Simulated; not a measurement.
# GaH3 (triplet): trial inputs and their diagnosis at distance Ga1–H3 = 5.164 Å

2 inputs are run for GaH3 (triplet) as typed; the log has to tell whether the result can be used and what must change.

Program: an electronic-structure code, Gaussian basis. Level of theory: the settings change from run to run. These are calculated values, not measurements.

21 further runs of the same task are left out: 16 that didn't finish, 5 set aside as unsound or not needed.

## Step 1: The geometry

The geometry derives from a PBE0/def2-TZVP stationary point (not a proven minimum). One bond is set to the value named and the two fragments are kept rigid. No spin-orbit coupling is included. The filled d shell of Ga may be among the frozen orbitals whatever the setting's name suggests; the logs give the count.

4 atoms, charge 0, spin multiplicity 3.

Atoms are counted from 1 here; the program's logs count them from 0.

Bond lengths: Ga1–H2 1.585 Å, Ga1–H4 1.955 Å. Angles: H2–Ga1–H4 100.5°.

## Step 2: Attempt 1

File in.yaml:

```yaml
crystal:
  periodic: [false, false, false]
  atoms:
    - {symbol: Ga, position_ang: [-0.009217, 0.033361, -0.088818]}
    - {symbol: H, position_ang: [-0.009217, -1.471964, -0.584596]}
    - {symbol: H, position_ang: [1.061398, -0.621243, 4.920391]}
    - {symbol: H, position_ang: [-0.414635, -0.214523, 1.808058]}
basis:
  gaussian: {orbitals: cc-pVDZ}
magnetization: {spin_polarized: false, initial_magnetization: 2}
hamiltonian: {xc: hf}
scf: {max_iter: 3}
output: {orbitals: {seedname: orbitals}}
```

Run with:

```console
> dft run in.yaml --threads 1 --pin off --events-out ev --progress --plain --max-ram 2393MiB
```

The log of the run:

```text
Error: invalid value for `basis.gaussian`: such a run doesn't read scf.max_iter; remove what it names
```

It took 0.03 s on 1 thread of Arm Neoverse V1, shared host.

**Diagnosis.** The run was refused. The input holds a key that the program doesn't read here. Cure: remove it or spell it as the reference does.

## Step 3: Attempt 2

File in.yaml:

```yaml
crystal:
  periodic: [false, false, false]
  atoms:
    - {symbol: Ga, position_ang: [-0.009217, 0.033361, -0.088818]}
    - {symbol: H, position_ang: [-0.009217, -1.471964, -0.584596]}
    - {symbol: H, position_ang: [1.061398, -0.621243, 4.920391]}
    - {symbol: H, position_ang: [-0.414635, -0.214523, 1.808058]}
basis:
  gaussian: {orbitals: def2-SVP, fitting: {mean_field: def2-universal-jkfit}}
magnetization: {spin_polarized: false, initial_magnetization: 6}
correlation: {method: bccd_t, electrons: valence}
```

Launched as before.

The log of the run, shortened:

```text
Functional definition: HF
  name "HF"
  cite "Fock, Z. Phys. 61, 126 (1930) doi:10.1007/BF01340294"
  parent pbe
[...]
320 factors; integrals over basis functions are off by at most 6.9e-1 eV
[...]
mean field -52360.92587111 eV, -1924.2285342529 hartree, gradient 2.8e-6 eV, S^2 12.000000; 3 other end points of the search recorded, 0 dependent functions left out
[...]
determinant -52360.92587111 eV, -1924.2285342529 hartree, with singles and doubles -52365.02555253 eV, -1924.3791947665 hartree
determinant -52359.31772594 eV, -1924.1694360082 hartree, with singles and doubles -52363.32275339 eV, -1924.3166180521 hartree
9 core orbitals not correlated: weight in the atoms' cores, before any rotation towards them, 1.000 or more for the frozen orbitals, at most 0.000 for the correlated occupied ones
reference -52360.92587111 eV, -1924.2285342529 hartree; 11, 5 occupied and 27, 33 virtual orbitals, 320 factors
second order -4.26225041 eV of doubles, -0.03690458 eV of singles
cycle   1  -4.06808297 eV  change   -5.6e-2 eV  update   1.7e-2
[...]
cycle   9  -4.07864389 eV  change   -6.1e-6 eV  update   1.4e-5
perturbative correction -0.17938060 eV, -0.0065921155 hartree
Total energy: -52365.18389560 eV, -1924.3850137667 hartree
```

Run time: 2.2 s. Hardware: 1 thread of Arm Neoverse V1, shared host.

Diagnosis: The run converged, which proves nothing about the input. Far too many unpaired electrons are asked for. Its energy belongs to the state of multiplicity 7, not to the triplet that was meant. Fix: set initial_magnetization to that of the wanted state.

## Step 4: Summary

```
attempt                     level      ended                                                     cause    time
      1                HF/cc-pVDZ    refused  the input holds a key that the program doesn't read here  0.03 s
      2  BCCD(T) on ROHF/def2-SVP  converged             far too many unpaired electrons are asked for   2.2 s
```

1 refused, 1 converged. The input that converges on a wrong geometry or spin is the dangerous one: no error points at it, so geometry and ⟨S²⟩ have to be checked.
